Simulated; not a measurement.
# Al2O3: one candidate of a structure search, part 2 of 3

The task: take a trial cell of Al2O3 to zero force and stress.

DFT PBE+D3(BJ), scalar-relativistic, plane waves, PAW.

## Step 4: Another rough relaxation

The end of the coarse run is made exact in the group found at a tolerance of 0.06 Å and reduced to its primitive cell.

File input.yaml:

```yaml
crystal:
  lattice:
    - [2.8695200819, 0.0, 0.0]
    - [-1.434760041, 2.4850772876, 0.0]
    - [0.0, 0.0, 14.5091072294]
  atoms:
    - { symbol: Al, position: [0.6666666667, 0.3333333333, 0.0942314724] }
    - { symbol: Al, position: [0.3333333333, 0.6666666667, 0.9057685276] }
    - { symbol: Al, position: [0.3333333333, 0.6666666667, 0.5942314724] }
    - { symbol: Al, position: [0.6666666667, 0.3333333333, 0.4057685276] }
    - { symbol: O, position: [0.0, 0.0, 0.0] }
    - { symbol: O, position: [0.3333333333, 0.6666666667, 0.1415307248] }
    - { symbol: O, position: [0.6666666667, 0.3333333333, 0.8584692752] }
    - { symbol: O, position: [0.0, 0.0, 0.5] }
    - { symbol: O, position: [0.6666666667, 0.3333333333, 0.6415307248] }
    - { symbol: O, position: [0.3333333333, 0.6666666667, 0.3584692752] }
basis:
  ecutwfc: 420
kpoints:
  mp_grid: { grid: [9, 9, 2] }
hamiltonian:
  xc: pbe
  dispersion: d3bj
scf:
  occupations: { method: gaussian, width: 0.1 }
  lower_state_search: "off"
output:
  forces: true
  stress: true
  eigenvalues: true
relax:
  adjacent_minimum: "off"
  f_tol: 0.04
  max_steps: 70
  cell: { stress_tol: 0.4 }
```

The run is started by

```bash
$ dft run input.yaml --threads 1 --pin off --max-ram 2048MiB --backend cpu --events-out ev --progress --plain --runs-dir out
```

Output:

```text
Warning: RAYON_NUM_THREADS=1 ignored (pool sized by the plan → 1); use --threads N
Engine: dft, x86_64-unknown-linux-gnu
Pseudopotentials: kind: paw
Pseudopotential: Al, paw, valence charge 3, recommended cutoff 420 eV (normal), Al.paw
Pseudopotential: O, paw, valence charge 6, recommended cutoff 420 eV (normal), O.paw
Functional definition: PBE
  parameter kappa = 0.804
  parameter beta = 0.06672455060314922
  exchange = pbe_x(kappa = kappa, mu = beta*pi^2/3)
  correlation = pbe_c(beta = beta)
Crystal: 10 atoms, lattice volume = 103.464 Å³
Basis set: ecut = 420 eV, 2041 PW (Γ), exchange–correlation on 40×40×200 points (8 copies of the dense FFT grid, shifted against one another)
Bands: 34, of which v1, the nominal top of the filled ones, is band 24 counted from 1 (23 counted from 0)
Symmetry: 24 space group operations
Space group: P63/mmc (ITA 194), of the structure as read, at distance tolerance 4.7e-5 Å
k-points: 24 of 162
Non-local potential: Al, projectors of the file, l = 0: 2, l = 1: 2, l = 2: 1
Non-local potential: O, projectors of the file, l = 0: 2, l = 1: 2, l = 2: 1
PAW form: soft (Blöchl's): semilocal exchange-correlation on the pseudo side does not see the compensation charge
PAW one-centre angular grid: Al, 110 points (default); XC on 64 Gauss nodes
PAW one-centre angular grid: O, 110 points (default); XC on 64 Gauss nodes
Initial density: superposition of atomic densities (neutral atoms: chi_scale 0, normalization atom), corrected by the library's trained network
Initial wavefunctions: pseudopotential atomic-orbital guess
Functional: x = pbe(κ = 0.804, μ = 0.2195149727645171), c = pbe(β = 0.06672455060314922)
SCF iter   1: F=—  HF=-5569.664515 eV  |F-HF|=—  |Δ(HF+E_count)|=         —  Δρ=3.52e-3  dr2=4.35e-2  ethr=1.77e-3  ⟨swp⟩=9.1  Hψ=4770  notcnv=0  defer=6
preconditioner: auto → none  [insulator: Δε(μ)=4.846 eV  Ē_g=16.375 eV  σ=0.100 eV  W_gap=1.00  n_scr=10 (ndim 8)  ℏωp=25.3 eV  f_vac=0.100  D(μ)=0.00/eV (n_scr^D=0)  ε∞_Penn≈3.4]
SCF iter   2: F=—  HF=-5569.657899 eV  |F-HF|=—  |Δ(HF+E_count)|=   6.62e-3  Δρ=4.93e-3  dr2=2.33e-2  ethr=9.07e-5  ⟨swp⟩=2.3  Hψ=1586  notcnv=0  defer=100
SCF iter   3: F=—  HF=-5569.652590 eV  |F-HF|=—  |Δ(HF+E_count)|=   5.31e-3  Δρ=8.42e-4  dr2=5.88e-4  ethr=4.86e-5  ⟨swp⟩=2.3  Hψ=1141  notcnv=0  defer=100
SCF iter   4: F=—  HF=-5569.652733 eV  |F-HF|=—  |Δ(HF+E_count)|=   1.43e-4  Δρ=4.55e-4  dr2=9.38e-5  ethr=1.23e-6  ⟨swp⟩=2.3  Hψ=1311  notcnv=0  defer=100
SCF iter   5: F=—  HF=-5569.652397 eV  |F-HF|=—  |Δ(HF+E_count)|=   3.36e-4  Δρ=9.69e-5  dr2=4.92e-6  ethr=1.96e-7  ⟨swp⟩=2.0  Hψ=1280  notcnv=0  defer=94
SCF iter   6: F=—  HF=-5569.652399 eV  |F-HF|=—  |Δ(HF+E_count)|=   1.78e-6  Δρ=3.28e-5  dr2=4.70e-7  ethr=1.03e-8  ⟨swp⟩=2.5  Hψ=1321  notcnv=0  defer=94
SCF iter   7: F=-5569.652400 eV  HF=-5569.652400 eV  |F-HF|=2.61e-8  |Δ(HF+E_count)|=   5.53e-7  Δρ=4.57e-6  dr2=1.00e-8  ethr=2.08e-10  ⟨swp⟩=12.5  Hψ=4387  notcnv=0
SCF 1 converged in 7 iterations: F = -5569.652400 eV  dr2 = 1.00e-8
relax step   1: F+E_penalty+E_count = -5569.65239963 eV  Δ(F+E_penalty+E_count) = +0.000e0 eV  max|allowed force component| = 3.235e-2 eV/Å  Δτ_max = 0.0000 Å  P = +0.138 GPa  Ω = 103.464 Å³  (7 SCF iters, dr2 threshold 1.00e-7 eV, accepted)
Initial density: handed on by an earlier stage of this run
Initial wavefunctions: pseudopotential atomic-orbital guess (no wavefunctions were taken with the density)
iter 1 solved again at ethr=1.98e-7 eV; its pass at ethr=3.10e-3 eV (dr2=9.52e-5 eV) is discarded
SCF iter   1: F=—  HF=-5569.652804 eV  |F-HF|=—  |Δ(HF+E_count)|=         —  Δρ=6.18e-6  dr2=2.61e-8  ethr=1.98e-7  ⟨swp⟩=3.5  Hψ=6924  notcnv=0
eigensolver tolerance schedule: the retry pair's looser diagonalisation over-reported the residual by 3645.72 of it (diagonalisation noise at 0.30 of the residual, at the tolerance the schedule requests for it); recorded, not acted on — ethr = c·dr2/N_el stays at c = 1.0e-1
preconditioner: auto → none  [insulator: Δε(μ)=4.779 eV  Ē_g=16.360 eV  σ=0.100 eV  W_gap=1.00  n_scr=10 (ndim 8)  ℏωp=25.3 eV  f_vac=0.096  D(μ)=0.00/eV (n_scr^D=0)  ε∞_Penn≈3.4]
SCF iter   2: F=—  HF=-5569.652400 eV  |F-HF|=—  |Δ(HF+E_count)|=   4.04e-4  Δρ=4.88e-6  dr2=2.68e-8  ethr=5.44e-11  ⟨swp⟩=4.1  Hψ=2169  notcnv=0
SCF iter   3: F=-5569.652400 eV  HF=-5569.652400 eV  |F-HF|=8.95e-9  |Δ(HF+E_count)|=   2.32e-9  Δρ=2.29e-6  dr2=3.06e-9  ethr=1.33e-11  ⟨swp⟩=7.2  Hψ=3820  notcnv=0
SCF 2 converged in 3 iterations: F = -5569.652400 eV  dr2 = 3.06e-9
relax step   2: F+E_penalty+E_count = -5569.65239964 eV  Δ(F+E_penalty+E_count) = -2.199e-9 eV  max|allowed force component| = 3.230e-2 eV/Å  Δτ_max = 0.0000 Å  P = +0.138 GPa  Ω = 103.464 Å³  stress off target by 1.98e-1 GPa  SCF on the basis re-selected at this cell (its energy is not comparable with the rows above)  (3 SCF iters)
basis re-selected at this cell: Δ(F+E_penalty+E_count) = -2.199e-9 eV, ΔP = -0.000 GPa vs the last step (what re-selecting the basis moved, of the pressure what is left beyond the Pulay correction that the steps carried, after the strain that the cell walked since its last selection, with what the two solves' SCF thresholds leave and, on support functions, any second-order correction that the steps lacked; it is no measure of the basis error at this ecutwfc). This SCF's stress stands 1.98e-1 GPa from its target on what of the cell is left free (relax.cell.stress_tol is 4.00e-1 GPa) and its largest allowed force component is 3.23e-2 eV/Å (relax.f_tol is 4.00e-2 eV/Å): within both
SCF converged after 3 iterations
Free energy (F): -5569.652400 eV
Harris-Foulkes:  -5569.652400 eV  (|F-HF|=8.95e-9)
Internal energy: -5569.652400 eV  (E = F + TS)
E sigma→0 (E₀):  -5569.652400 eV
Fermi energy:    7.567651 eV
--- Per-component energies (eV) ---
  E_band       = -58.680651
  E_kinetic    = 1175.763076
  E_local      = -2718.686094  (includes V_loc(G=0)·N_el)
  E_nonlocal   = 324.932234
  E_hartree    = 1042.915585
  E_xc         = -611.535612
  E_vxc        = -694.039279  (∫ρ·V_xc dr)
  E_paw        = -2821.003665  (= ΣΔE_a)
  E_vpaw       = -232.497255  (= ΣTr[D̂ρ^β])
  E_aug_tail   = 0.015055  (compensation charges beyond the density's cutoff)
  E_ewald      = -1960.104377
  E_disp       = -1.948602  (pairwise vdW)
  E_smearing   = -0.000000  (= −TS)
  E_closure    = 0.000000  (closes the sum)
  Σ components = -5569.652400   (vs F -5569.652400, Δ=0.00e0)
--- Forces (eV/Å), atoms counted from 1 ---
  atom   1  Al    -0.00000000    -0.00000000     0.03229761
  atom   2  Al    -0.00000000     0.00000000    -0.03229761
  atom   3  Al    -0.00000000     0.00000000     0.03229761
  atom   4  Al    -0.00000000     0.00000000    -0.03229761
  atom   5  O     -0.00000000     0.00000000     0.00000000
  atom   6  O     -0.00000000     0.00000000    -0.01747793
  atom   7  O      0.00000000    -0.00000000     0.01747793
  atom   8  O     -0.00000000    -0.00000000     0.00000000
  atom   9  O      0.00000000    -0.00000000    -0.01747793
  atom  10  O     -0.00000000     0.00000000     0.01747793
  max |Σ_I F_I| component: 6.48e-17 eV/Å
--- Stress (GPa, compression-positive) ---
        0.197605      -0.000000       0.000000
       -0.000000       0.197605      -0.000000
        0.000000      -0.000000       0.020029
  P = ⅓ Tr σ = 0.1384 GPa (1.384 kbar)
--- Band table (eV; the first three rows and the last of 24) ---
  k-point 0: bands = ["-13.9754", "-13.9582", "-12.7233", "-12.6621", "-11.6268", "-11.5752", "-0.2613", "-0.0812", "2.5430", "3.2497", "3.4138", "3.4138", "3.4271", "3.4271", "3.7811", "3.7811", "3.8067", "3.8067", "4.3136", "4.3136", "4.3265", "4.3265", "4.3518", "5.0597", "9.9552", "10.5204", "12.4178", "12.8327", "13.4060", "13.5824", "17.0256", "17.4012", "18.8584", "19.2153"]
  k-point 1: bands = ["-13.9669", "-13.9669", "-12.6932", "-12.6932", "-11.6003", "-11.6003", "-0.1761", "-0.1761", "2.8450", "2.8450", "3.4202", "3.4202", "3.4202", "3.4202", "3.7939", "3.7939", "3.7939", "3.7939", "4.3204", "4.3204", "4.3204", "4.3204", "4.7584", "4.7584", "10.2175", "10.2175", "12.6646", "12.6646", "13.4723", "13.4723", "17.2241", "17.2241", "18.9857", "18.9857"]
  k-point 2: bands = ["-13.8222", "-13.8053", "-12.6085", "-12.5487", "-11.5718", "-11.5223", "-0.1637", "-0.0121", "2.1701", "2.4806", "3.0199", "3.2133", "3.2503", "3.2635", "3.2688", "3.3060", "3.6921", "3.7195", "3.8434", "4.1588", "4.2751", "4.2894", "4.6584", "5.1700", "10.6757", "11.1615", "12.7860", "13.3303", "13.9529", "14.0500", "16.8546", "16.9380", "17.5225", "18.2459"]
  k-point 23: bands = ["-11.8172", "-11.8172", "-11.4774", "-11.4774", "-11.4351", "-11.4351", "-0.2053", "-0.2053", "-0.1957", "-0.1957", "-0.1901", "-0.1901", "1.2240", "1.2240", "1.6429", "1.6429", "1.6934", "1.6934", "3.5834", "3.5834", "4.2618", "4.2618", "4.6534", "4.6534", "14.7867", "14.7867", "14.8780", "14.8780", "15.8811", "15.8811", "16.9164", "16.9164", "17.5621", "17.5621"]
--- Relaxed structure (1 steps of the walk, 1 accepted, 1 SCFs on fresh bases) ---
  F+E_penalty+E_count = -5569.65239964 eV   max|allowed force component| = 3.230e-2 eV/Å   (the final SCF, on the basis selected at the relaxed cell)
  cell:  # Å, volume = 103.4641 Å³
    - [2.869520081902885, 2.8867581429873995e-11, 0.0]
    - [-1.4347600409764425, 2.4850772875830676, 0.0]
    - [0.0, 0.0, 14.5091072294]
  atoms:
    - { symbol: Al, position: [0.6666666666666666, 0.33333333333333337, 0.09423147240000002] }
    - { symbol: Al, position: [0.3333333333333333, 0.6666666666666667, 0.9057685276000002] }
    - { symbol: Al, position: [0.3333333333333333, 0.6666666666666667, 0.5942314724000001] }
    - { symbol: Al, position: [0.6666666666666666, 0.33333333333333337, 0.40576852760000004] }
    - { symbol: O, position: [0.0, 0.0, 0.0] }
    - { symbol: O, position: [0.3333333333333333, 0.6666666666666667, 0.1415307248] }
    - { symbol: O, position: [0.6666666666666666, 0.33333333333333337, 0.8584692752000002] }
    - { symbol: O, position: [0.0, 0.0, 0.5000000000000001] }
    - { symbol: O, position: [0.6666666666666666, 0.33333333333333337, 0.6415307248000001] }
    - { symbol: O, position: [0.3333333333333333, 0.6666666666666667, 0.3584692752] }
```

It took 3.5 s on 1 thread of AMD EPYC 9R45 (Zen 5), shared host; peak memory 0.44 GiB.

The steps of the relaxation:

```csv
step,E - E(step 1) (eV/cell),largest force component (eV/Å),pressure (GPa),volume (Å³)
1,0.0000,0.0323,0.14,103.46
2,0.0000,0.0323,0.14,103.46
```

Step 1 is the start. Step 2 repeats the geometry before it on a plane-wave basis chosen anew for that cell, so its energy need not be comparable with the rows above.

|  | before | after | change |
| --- | --- | --- | --- |
| a (Å) | 2.870 | 2.870 | 0.0 % |
| b (Å) | 2.870 | 2.870 | 0.0 % |
| c (Å) | 14.509 | 14.509 | 0.0 % |
| volume (Å³/atom) | 10.35 | 10.35 | 0.0 % |
| shortest distance (Å) | 1.793 | 1.793 | 0.0 % |
| space group (0.01 Å) | P6_3/mmc | P6_3/mmc | same |

Forces and stress were held to the start's 24 operations: a distortion of lower symmetry was not tested.

(Continued in part 3 of 3.)
